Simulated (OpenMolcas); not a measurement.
# Nb⁴⁺ among point charges: CASSCF levels and susceptibility

How does a field of 6 point charges split the states of Nb⁴⁺, and what χT follows?

Method: state-averaged CASSCF, spin-orbit coupling by RASSI with atomic mean-field integrals. Code: OpenMolcas 26.06.

1 further run of the same task is left out (it didn't finish).

## Step 1: What is computed

* Species: Nb⁴⁺ (niobium, Z = 41, 37 electrons)
* Basis: ANO-RCC-VDZP [6s5p3d1f], 43 functions
* Scalar Hamiltonian: DKH2, point nucleus
* Inactive shells: 1s 2s 2p 3s 3p 3d 4s 4p
* Active space: 1 electron in 5 orbitals (4d)
* Some configurations of this space: 4d
* Orbitals: optimised for each spin and parity, averaged over all roots

The outer shells:

4d
```
4d [↑ ][  ][  ][  ][  ]
```

The ion sits among 6 point charges of -1.7 e arranged as a tetragonal octahedron (D4h), 1.98 Å from the ion, with the axial distance 2.059 Å. The active orbitals were held to one l.

Each step is its own input file, run in one work folder so that later steps find the files of earlier ones. Labels, J, g values, rates, χT and fits are worked out afterwards by a script from the matrices that RASSI stores. The input lists half of the charges; inversion (Group=XYZ) makes the rest.

## Step 2: One- and two-electron integrals

File a.inp:

```
&GATEWAY
Coord
1

Nb 0.0 0.0 0.0
Basis=ANO-RCC-VDZP
Group=XYZ
NoMove
AngMom=0.0 0.0 0.0
AMFI
XField
3 Angstrom 0
1.980000 0.000000 0.000000 -1.700000
0.000000 1.980000 0.000000 -1.700000
0.000000 0.000000 2.059200 -1.700000
&SEWARD
```

Command:

```bash
OMP_NUM_THREADS=1 MOLCAS_MEM=1689 MOLCAS_PROJECT=a pymolcas a.inp > a.log
```

Standard output:

```text
Basis set label: NB.ANO-RCC...6S5P3D1F.

      Electronic valence basis set:
      ------------------
      Associated Effective Charge  41.000000 au
      Associated Actual Charge     41.000000 au
      Nuclear Model: Point charge

      Shell  nPrim  nBasis  Cartesian Spherical Contaminant
         s      21       6        X
         p      18       5        X
         d      13       3                 X
         f       6       1                 X
                  Relativistic Douglas-Kroll-Hess integrals:
                    - DKH order of Hamiltonian: 2
                    - DKH order of Properties : 0
                  Atomic mean-field integrals
```

## Step 3: CASSCF: doublets of even parity, 5 roots

File a.inp:

```
&RASSCF
FileOrb=start.orb
Symmetry=1
Spin=2
nActEl=1 0 0
Inactive=9 9
Ras2=5 0
CIRoot=5 5 1
SDav=5
CIMx=300
Iter=120 100
PrWF=0.3
OrbListing=Nothing
MaxOrb=0
SupSym
1
15 4 5 6 7 8 10 11 12 13 14 17 18 19 20 21
0
>>> COPY $Project.JobIph JOB001
```

start.orb holds the contracted functions of the basis, ordered by shell, or the orbitals of the step before.

Standard output:

```text
Wave function specifications:
      -----------------------------

      Number of closed shell electrons          36
      Number of electrons in active shells       1
      Max number of holes in RAS1 space          0
      Max nr of electrons in RAS3 space          0
      Number of inactive orbitals               18
      Number of active orbitals                  5
      Number of secondary orbitals              20
      Spin quantum number                      0.5
      State symmetry                             1
Orbital specifications:
      -----------------------

      Symmetry species                           1   2
                                                ag  au
      Frozen orbitals                            0   0
      Inactive orbitals                          9   9
      Active orbitals                            5   0
      RAS1 orbitals                              0   0
      RAS2 orbitals                              5   0
      RAS3 orbitals                              0   0
      Secondary orbitals                         7  13
      Deleted orbitals                           0   0
      Number of basis functions                 21  22
      Number of CSFs                             5
      Number of root(s) required                 5
      Iter CI   SX   CI       RASSCF       Energy    max ROT     max BLB   max BLB  Level Ln srch  Step   QN
          iter iter root      energy       change     param      element    value   shift minimum  type update
 Nr of preliminary CI iterations:   1
      Total energies have been shifted. Add                -3000.00 au
        1   1    6    0  -824.48920175    0.00E+00   3.36E-01*   7  13 2 -2.87E-01*  0.08   0.00    SX    NO
        2   1    6    0  -824.62114149   -1.32E-01*  2.33E-02    9  15 2  4.03E-02*  0.13   0.00    SX    NO
        3   1    5    0  -824.62292270   -1.78E-03*  9.49E-03    4  13 2  5.47E-03*  0.12   0.00    SX    NO
        4   1    5    0  -824.62296969   -4.70E-05*  2.23E-03    9  15 2  1.38E-03*  0.12   0.00    SX    NO
        5   1    4    0  -824.62297194   -2.24E-06*  4.27E-04    8  14 1  2.07E-04*  0.12   0.83    QN   YES
        6   1    4    0  -824.62297205   -1.18E-07*  7.73E-06    7  10 2  2.30E-05   0.12   1.03    QN   YES
        7   1    3    0  -824.62297205   -6.08E-10   7.63E-07    9  19 2  2.40E-06   0.12   1.12    QN   YES
      Convergence after  7 iterations
        8   1    3    0  -824.62297205   -1.14E-11   7.63E-07    9  19 2  1.10E-07   0.12   1.12    QN   YES
      Natural orbitals and occupation numbers for root  1
      sym 1:   0.000000   1.000000   0.000000   0.000000   0.000000
      Natural orbitals and occupation numbers for root  2
      sym 1:  -0.000000   0.000000  -0.000000   1.000000   0.000000
      Natural orbitals and occupation numbers for root  3
      sym 1:   1.000000  -0.000000  -0.000000  -0.000000   0.000000
::    RASSCF root number  1 Total energy:  -3824.64748599
::    RASSCF root number  2 Total energy:  -3824.64748599
::    RASSCF root number  3 Total energy:  -3824.64145680
::    RASSCF root number  4 Total energy:  -3824.59592141
::    RASSCF root number  5 Total energy:  -3824.58251008
```

## Step 4: State interaction with spin-orbit coupling

File a.inp:

```
&RASSI
NrOfJobIphs=1 5
1 2 3 4 5
IphNames
JOB001
EJob
SpinOrbit
DIPRint=1.0
SOCoupling=1000.0
Subsets=2
Property=9
'ANGMOM' 1 'ANGMOM' 2 'ANGMOM' 3 'MLTPL  1' 1 'MLTPL  1' 2 'MLTPL  1' 3
'AMFI' 1 'AMFI' 2 'AMFI' 3
SOProperty=3
'ANGMOM' 1 'ANGMOM' 2 'ANGMOM' 3
```

Standard output:

```text
SPIN-FREE ENERGIES:
  (Shifted by EMIN (a.u.) =      -3824.6474859888)

 SF State       Relative EMIN(au)   Rel lowest level(eV)    D:o, cm**(-1)      L_eff

     1             0.0000000000        0.0000000000              0.0000         2.0
     2             0.0000000000        0.0000000000              0.0000         2.0
     3             0.0060291875        0.1640625505           1323.2537         2.0
     4             0.0515645778        1.4031436433          11317.1167         2.0
     5             0.0649759079        1.7680845271          14260.5634         2.0
     Dipole printing threshold changed to   1.00000000E+00
Eigenvalues of complex Hamiltonian:
   -----------------------------------
  (Shifted by EMIN (a.u.) =      -3824.6474859888)

 SO State       Relative EMIN(au)   Rel lowest level(eV)    D:o, cm**(-1)     J-value

     1            -0.0018685906        0.0000000000              0.0000         1.8
     2            -0.0018685906        0.0000000000              0.0000         1.8
     3             0.0004650705        0.0635021537            512.1794         1.5
     4             0.0004650705        0.0635021537            512.1794         1.5
     5             0.0068557313        0.2374008941           1914.7673         1.6
     6             0.0068557313        0.2374008941           1914.7673         1.6
     7             0.0518741524        1.4624145378          11795.1687         2.2
     8             0.0518741524        1.4624145378          11795.1687         2.2
     9             0.0652433096        1.8262078380          14729.3596         1.2
    10             0.0652433096        1.8262078380          14729.3596         1.2
Weights of the five most important spin-orbit-free states for each spin-orbit state.

 SO State  Total energy (au)           Spin-free states, spin, and weights
 -------------------------------------------------------------------------------------------------------
    1        -0.001869       2 0.5  0.4971    1 0.5  0.4971    4 0.5  0.0058    5 0.5  0.0000    3 0.5  0.0000
    2        -0.001869       2 0.5  0.4971    1 0.5  0.4971    4 0.5  0.0058    5 0.5  0.0000    3 0.5  0.0000
    3         0.000465       2 0.5  0.4200    1 0.5  0.4200    3 0.5  0.1570    5 0.5  0.0029    4 0.5  0.0000
    4         0.000465       2 0.5  0.4200    1 0.5  0.4200    3 0.5  0.1570    5 0.5  0.0029    4 0.5  0.0000
    5         0.006856       3 0.5  0.8400    2 0.5  0.0794    1 0.5  0.0794    5 0.5  0.0013    4 0.5  0.0000
    6         0.006856       3 0.5  0.8400    2 0.5  0.0794    1 0.5  0.0794    5 0.5  0.0013    4 0.5  0.0000
    7         0.051874       4 0.5  0.9942    2 0.5  0.0029    1 0.5  0.0029    3 0.5  0.0000    5 0.5  0.0000
    8         0.051874       4 0.5  0.9942    2 0.5  0.0029    1 0.5  0.0029    3 0.5  0.0000    5 0.5  0.0000
    9         0.065243       5 0.5  0.9957    3 0.5  0.0030    1 0.5  0.0006    2 0.5  0.0006    4 0.5  0.0000
   10         0.065243       5 0.5  0.9957    3 0.5  0.0030    1 0.5  0.0006    2 0.5  0.0006    4 0.5  0.0000
 -------------------------------------------------------------------------------------------------------
```

These steps took 1.6 s in all on 1 thread, shared host.

Spin-free states, with their symmetry labels:

| state | degeneracy | E (cm-1) | free-ion L (%) |
| --- | --- | --- | --- |
| 2E | 2 | 0 | D (100) |
| 2B2 | 1 | 1323 | D (100) |
| 2A1 | 1 | 11317 | D (100) |
| 2B1 | 1 | 14261 | D (100) |

With spin-orbit coupling:

```json
{"E (cm-1)": "0.0", "Degeneracy": "2", "Label": "E1/2", "2S+1": "2", "g": "0.01 0.36 0.36"}
{"E (cm-1)": "512.2", "Degeneracy": "2", "Label": "E3/2", "2S+1": "2", "g": "0.58 0.58 3.21"}
{"E (cm-1)": "1915", "Degeneracy": "2", "Label": "E3/2", "2S+1": "2", "g": "0.78 2.67 2.67"}
{"E (cm-1)": "11795", "Degeneracy": "2", "Label": "E1/2", "2S+1": "2", "g": "1.99 2.36 2.36"}
{"E (cm-1)": "14729", "Degeneracy": "2", "Label": "E3/2", "2S+1": "2", "g": "2.09 2.09 2.43"}
```

Principal g values are given for doublets only; a zero marks a field direction without first-order Zeeman splitting.

Powder χT (cm³ K/mol): 0.01 at 2 K, 0.01 at 5 K, 0.01 at 10 K, 0.02 at 20 K, 0.03 at 50 K, 0.05 at 100 K, 0.07 at 150 K, 0.10 at 200 K, 0.12 at 250 K, 0.15 at 300 K.

Orbitals of the lowest block (energies include the constant potential of the surroundings):

| shell | space | energy (hartree) | mean occupation | ⟨r²⟩ (bohr²) |
| --- | --- | --- | --- | --- |
| 1s | inactive | -700.2966 | 2.000 | 0.00172 |
| 2s | inactive | -99.8842 | 2.000 | 0.0292 |
| 2p | inactive | -88.8998 | 6.000 | 0.0231 |
| 3s | inactive | -17.0540 | 2.000 | 0.222 |
| 3p | inactive | -13.3536 | 6.000 | 0.228 |
| 3d | inactive | -7.2828 | 10.000 | 0.224 |
| 4s | inactive | -1.6467 | 2.000 | 1.50 |
| 4p | inactive | -0.5324 | 6.000 | 1.80 |
| 4d | RAS2 |  | 1.000 | 3.23 |

## Step 5: What came out

```
                                            quantity                              value
                                              method                             CASSCF
                              spin-free ground state     2E, 2-fold in its orbital part
first state of the same spin within the active space                   2B2 at 1320 cm⁻¹
                                        lowest level  2-fold E1/2, g = 0.01, 0.36, 0.36
                                          next level                         512.2 cm⁻¹
                                         χT at 300 K                     0.15 cm³ K/mol
                           effective moment at 300 K                            1.10 μB
```

In words: The spin-free ground state (2E) comes to 100 % from free-ion D terms and keeps the highest spin of the shell. χT at 300 K is 0.15, against 0.38 cm³ K/mol for the spin alone, so orbital moment lowers it. The field of point charges can differ much from that of real complexes. Point charges carry no covalency, so the field is a model and not that of real ligands.
